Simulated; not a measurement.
# LiPb: shifting one sublattice

This session takes LiPb and sets out to map the energy as every Pb atom is pushed off its site.

Method: DFT LDA, scalar-relativistic, plane waves, PAW.

**1. The structure to begin with**

Symmetry: Pm-3m, No. 221, cubic system. Conventional cell: a = 3.522 Å, b = 3.522 Å, c = 3.522 Å, α = 90.00°, β = 90.00°, γ = 90.00°. Around Li (site symmetry m-3m) lie 8 Pb at 3.05 Å. Around Pb (site symmetry m-3m) lie 8 Li at 3.05 Å.

Coordinates:

```cif
data_structure
_symmetry_space_group_name_H-M 'Pm-3m'
_symmetry_Int_Tables_number 221
_cell_length_a 3.5220
_cell_length_b 3.5220
_cell_length_c 3.5220
_cell_angle_alpha 90.000
_cell_angle_beta 90.000
_cell_angle_gamma 90.000
_cell_volume 43.69
loop_
_atom_site_label
_atom_site_type_symbol
_atom_site_symmetry_multiplicity
_atom_site_Wyckoff_symbol
_atom_site_fract_x
_atom_site_fract_y
_atom_site_fract_z
_atom_site_occupancy
Li1 Li 1 b 0.50000 0.50000 0.50000 1
Pb1 Pb 1 a 0.00000 0.00000 0.00000 1
```

The cell is taken as given, not relaxed at this level.

**2. Zero of the scan**

File input.yaml:

```yaml
crystal:
  lattice:
    - [3.522, 0.0, 0.0]
    - [0.0, 3.522, 0.0]
    - [0.0, 0.0, 3.522]
  atoms:
    - { symbol: Li, position: [0.5, 0.5, 0.5] }
    - { symbol: Pb, position: [0.0, 0.0, 0.0] }
basis:
  ecutwfc: 420
kpoints:
  mp_grid: { grid: [14, 14, 14] }
hamiltonian:
  xc: lda
scf:
  occupations: { method: gaussian, width: 0.15 }
output:
  forces: true
  stress: true
  eigenvalues: true
```

Started as:

```sh
$ dft run input.yaml --threads 1 --pin off --max-ram 1228MiB --backend cpu --events-out ev --progress --plain --runs-dir out
```

The log of the run (excerpt; [...] marks lines left out):

```text
Warning: RAYON_NUM_THREADS=1 ignored (pool sized by the plan → 1); use --threads N
[...]
Pseudopotentials: kind: paw
Pseudopotential: Li, paw, valence charge 3, recommended cutoff 420 eV (normal), Li.paw
Pseudopotential: Pb, paw, valence charge 14, recommended cutoff 420 eV (normal), Pb.paw
Functional definition: SPW92
[...]
Crystal: 2 atoms, lattice volume = 43.689 Å³
Basis set: ecut = 420 eV, 847 PW (Γ)
Bands: 13, of which v1, the nominal top of the filled ones, is band 9 counted from 1 (8 counted from 0)
Symmetry: 48 space group operations
Space group: Pm-3m (ITA 221), of the structure as read, at distance tolerance 3.5e-5 Å
k-points: 120 of 2744
[...]
SCF iter   1: F=—  HF=-11804.653902 eV  |F-HF|=—  |Δ(HF+E_count)|=         —  Δρ=5.35e-3  dr2=6.13e-3  ethr=1.77e-3  ⟨swp⟩=5.6  Hψ=8524  notcnv=0
[...]
SCF iter   6: F=-11804.648011 eV  HF=-11804.648011 eV  |F-HF|=9.86e-10  |Δ(HF+E_count)|=   1.21e-7  Δρ=1.24e-6  dr2=1.38e-9  ethr=4.08e-10  ⟨swp⟩=6.5  Hψ=6666  notcnv=0
[...]
SCF converged after 6 iterations
Free energy (F): -11804.648011 eV
[...]
E sigma→0 (E₀):  -11804.644229 eV
Entropy (-TS):   -0.007564 eV (-3.782 meV/atom)
Fermi energy:    8.078335 eV
[...]
--- Forces (eV/Å), atoms counted from 1 ---
  atom   1  Li     0.00000000    -0.00000000    -0.00000000
  atom   2  Pb    -0.00000000    -0.00000000    -0.00000000
[...]
--- Stress (GPa, compression-positive) ---
       -1.883922       0.000000       0.000000
        0.000000      -1.883922       0.000000
        0.000000       0.000000      -1.883922
  P = ⅓ Tr σ = -1.8839 GPa (-18.839 kbar)
--- Band table (eV; the first three rows and the last of 120) ---
  k-point 0: bands = ["-37.5734", "-8.7192", "-8.7192", "-8.4602", "-8.4602", "-8.4602", "-2.5044", "10.3480", "10.3480", "10.3480", "13.6710", "14.6904", "14.6904"]
[...]
```

Wall time 2.7 s (1 thread of an x86-64 CPU, shared host); peak memory 0.44 GiB.

The reference gives a free energy of -11804.6480 eV, pressure -1.88 GPa, largest force 0.000 eV/Å and gap on the mesh none (metal).

**3. Next: shifting one sublattice**

Every Pb atom is moved by x along the Cartesian unit vector (1.000, 0.000, 0.000); the cell and all other atoms stay fixed. Forces below are components along that vector, summed over the moved atoms.

**4. x = -0.500 Å**

Changes to input.yaml since step 2:

```diff
@@ -7,3 +7,3 @@
     - { symbol: Li, position: [0.5, 0.5, 0.5] }
-    - { symbol: Pb, position: [0.0, 0.0, 0.0] }
+    - { symbol: Pb, position: [-0.1419647927, 0.0, 0.0] }
 basis:
```

Started as:

```sh
$ dft run input.yaml --threads 1 --pin off --max-ram 1228MiB --backend cpu --events-out ev --progress --plain --runs-dir out
```

The log of the run (excerpt; [...] marks lines left out):

```text
Warning: RAYON_NUM_THREADS=1 ignored (pool sized by the plan → 1); use --threads N
[...]
Pseudopotentials: kind: paw
Pseudopotential: Li, paw, valence charge 3, recommended cutoff 420 eV (normal), Li.paw
Pseudopotential: Pb, paw, valence charge 14, recommended cutoff 420 eV (normal), Pb.paw
Functional definition: SPW92
[...]
Crystal: 2 atoms, lattice volume = 43.689 Å³
Basis set: ecut = 420 eV, 847 PW (Γ)
Bands: 13, of which v1, the nominal top of the filled ones, is band 9 counted from 1 (8 counted from 0)
Symmetry: 8 space group operations
Space group: P4mm (ITA 99), of the structure as read, at distance tolerance 3.5e-5 Å
k-points: 288 of 2744 (time reversal used)
[...]
SCF iter   1: F=—  HF=-11804.484248 eV  |F-HF|=—  |Δ(HF+E_count)|=         —  Δρ=5.48e-3  dr2=6.52e-3  ethr=1.77e-3  ⟨swp⟩=5.7  Hψ=20688  notcnv=0
[...]
SCF iter   6: F=-11804.478030 eV  HF=-11804.478030 eV  |F-HF|=1.93e-8  |Δ(HF+E_count)|=   1.08e-7  Δρ=6.01e-6  dr2=2.22e-8  ethr=5.88e-10  ⟨swp⟩=6.8  Hψ=17465  notcnv=0
[...]
SCF converged after 6 iterations
Free energy (F): -11804.478030 eV
[...]
E sigma→0 (E₀):  -11804.474091 eV
Entropy (-TS):   -0.007879 eV (-3.939 meV/atom)
Fermi energy:    8.045622 eV
[...]
--- Forces (eV/Å), atoms counted from 1 ---
  atom   1  Li    -0.64517465     0.00000000     0.00000000
  atom   2  Pb     0.64498485     0.00000000     0.00000000
[...]
--- Stress (GPa, compression-positive) ---
       -2.162180       0.000000       0.000000
       -0.000000       0.279692       0.000000
        0.000000       0.000000       0.279692
  P = ⅓ Tr σ = -0.5343 GPa (-5.343 kbar)
--- Band table (eV; the first three rows and the last of 288) ---
  k-point 0: bands = ["-37.6087", "-8.7903", "-8.7867", "-8.5436", "-8.5252", "-8.5252", "-2.5486", "10.2119", "10.2119", "10.7079", "13.2535", "14.3912", "14.6737"]
[...]
```

Run time: 15 s. Hardware: 1 thread of an x86-64 CPU, shared host; peak memory 0.56 GiB.

**5. x = 0.375 Å**

Changes to input.yaml since step 4:

```diff
@@ -7,3 +7,3 @@
     - { symbol: Li, position: [0.5, 0.5, 0.5] }
-    - { symbol: Pb, position: [-0.1419647927, 0.0, 0.0] }
+    - { symbol: Pb, position: [0.1064735945, 0.0, 0.0] }
 basis:
```

Started as:

```sh
$ dft run input.yaml --threads 1 --pin off --max-ram 1228MiB --backend cpu --events-out ev --progress --plain --runs-dir out
```

The log of the run (excerpt; [...] marks lines left out):

```text
Warning: RAYON_NUM_THREADS=1 ignored (pool sized by the plan → 1); use --threads N
[...]
Pseudopotentials: kind: paw
Pseudopotential: Li, paw, valence charge 3, recommended cutoff 420 eV (normal), Li.paw
Pseudopotential: Pb, paw, valence charge 14, recommended cutoff 420 eV (normal), Pb.paw
Functional definition: SPW92
[...]
Crystal: 2 atoms, lattice volume = 43.689 Å³
Basis set: ecut = 420 eV, 847 PW (Γ)
Bands: 13, of which v1, the nominal top of the filled ones, is band 9 counted from 1 (8 counted from 0)
Symmetry: 8 space group operations
Space group: P4mm (ITA 99), of the structure as read, at distance tolerance 3.5e-5 Å
k-points: 288 of 2744 (time reversal used)
[...]
SCF iter   1: F=—  HF=-11804.556310 eV  |F-HF|=—  |Δ(HF+E_count)|=         —  Δρ=5.43e-3  dr2=6.39e-3  ethr=1.77e-3  ⟨swp⟩=5.7  Hψ=20609  notcnv=0
[...]
SCF iter   6: F=-11804.550214 eV  HF=-11804.550214 eV  |F-HF|=2.12e-8  |Δ(HF+E_count)|=   1.16e-7  Δρ=6.21e-6  dr2=2.48e-8  ethr=5.59e-10  ⟨swp⟩=6.8  Hψ=17451  notcnv=0
[...]
SCF converged after 6 iterations
Free energy (F): -11804.550214 eV
[...]
E sigma→0 (E₀):  -11804.546187 eV
Entropy (-TS):   -0.008055 eV (-4.027 meV/atom)
Fermi energy:    8.058815 eV
[...]
--- Forces (eV/Å), atoms counted from 1 ---
  atom   1  Li     0.50636377     0.00000000     0.00000000
  atom   2  Pb    -0.50614669     0.00000000     0.00000000
[...]
--- Stress (GPa, compression-positive) ---
       -2.028245      -0.000000       0.000000
        0.000000      -0.652073       0.000000
        0.000000       0.000000      -0.652073
  P = ⅓ Tr σ = -1.1108 GPa (-11.108 kbar)
--- Band table (eV; the first three rows and the last of 288) ---
  k-point 0: bands = ["-37.5943", "-8.7599", "-8.7580", "-8.5078", "-8.4978", "-8.4978", "-2.5305", "10.2697", "10.2697", "10.5607", "13.4695", "14.4327", "14.6803"]
[...]
```

It took 9.9 s on 1 thread of an x86-64 CPU, shared host; peak memory 0.56 GiB.

**6. Point x = -0.250 Å**

Changes to input.yaml since step 5:

```diff
@@ -7,3 +7,3 @@
     - { symbol: Li, position: [0.5, 0.5, 0.5] }
-    - { symbol: Pb, position: [0.1064735945, 0.0, 0.0] }
+    - { symbol: Pb, position: [-0.0709823964, 0.0, 0.0] }
 basis:
```

Started as:

```sh
$ dft run input.yaml --threads 1 --pin off --max-ram 1228MiB --backend cpu --events-out ev --progress --plain --runs-dir out
```

The log of the run (excerpt; [...] marks lines left out):

```text
Warning: RAYON_NUM_THREADS=1 ignored (pool sized by the plan → 1); use --threads N
[...]
Pseudopotentials: kind: paw
Pseudopotential: Li, paw, valence charge 3, recommended cutoff 420 eV (normal), Li.paw
Pseudopotential: Pb, paw, valence charge 14, recommended cutoff 420 eV (normal), Pb.paw
Functional definition: SPW92
[...]
Crystal: 2 atoms, lattice volume = 43.689 Å³
Basis set: ecut = 420 eV, 847 PW (Γ)
Bands: 13, of which v1, the nominal top of the filled ones, is band 9 counted from 1 (8 counted from 0)
Symmetry: 8 space group operations
Space group: P4mm (ITA 99), of the structure as read, at distance tolerance 3.5e-5 Å
k-points: 288 of 2744 (time reversal used)
[...]
SCF iter   1: F=—  HF=-11804.609818 eV  |F-HF|=—  |Δ(HF+E_count)|=         —  Δρ=5.39e-3  dr2=6.25e-3  ethr=1.77e-3  ⟨swp⟩=5.7  Hψ=20540  notcnv=0
[...]
SCF iter   6: F=-11804.603830 eV  HF=-11804.603830 eV  |F-HF|=1.51e-8  |Δ(HF+E_count)|=   1.21e-7  Δρ=5.20e-6  dr2=1.79e-8  ethr=4.73e-10  ⟨swp⟩=6.7  Hψ=17423  notcnv=0
[...]
SCF converged after 6 iterations
Free energy (F): -11804.603830 eV
[...]
E sigma→0 (E₀):  -11804.599866 eV
Entropy (-TS):   -0.007927 eV (-3.964 meV/atom)
Fermi energy:    8.069433 eV
[...]
--- Forces (eV/Å), atoms counted from 1 ---
  atom   1  Li    -0.34886958     0.00000000     0.00000000
  atom   2  Pb     0.34867815    -0.00000000     0.00000000
[...]
--- Stress (GPa, compression-positive) ---
       -1.940833      -0.000000       0.000000
        0.000000      -1.332307       0.000000
        0.000000       0.000000      -1.332307
  P = ⅓ Tr σ = -1.5351 GPa (-15.351 kbar)
--- Band table (eV; the first three rows and the last of 288) ---
  k-point 0: bands = ["-37.5830", "-8.7375", "-8.7367", "-8.4816", "-8.4772", "-8.4772", "-2.5164", "10.3127", "10.3127", "10.4455", "13.5985", "14.5375", "14.6857"]
[...]
```

Run time: 11 s. Hardware: 1 thread of an x86-64 CPU, shared host; peak memory 0.56 GiB.

**7. Results of the scan**

Collected from the runs (energy zero: the undisturbed cell):

| x (Å) | ΔE (meV/cell) | force on the moved atoms (eV/Å) | pressure (GPa) |
| --- | --- | --- | --- |
| -0.500 | 170.0 | 0.645 | -0.5 |
| -0.250 | 44.2 | 0.349 | -1.5 |
| 0.000 | 0.0 | 0.000 | -1.9 |
| 0.375 | 97.8 | -0.506 | -1.1 |

**8. Summary of results**

```
                                                        quantity       value
force constant along x, from the points at -0.250, 0 and 0.375 Å  1.38 eV/Å²
```

In words: The restoring force grows by 1.38 eV/Å per Å near the site. The step of 0.38 Å is wide, so anharmonic terms mix in. The undisturbed cell stays the lowest of the sampled points. Spin-orbit coupling is left out for Pb.
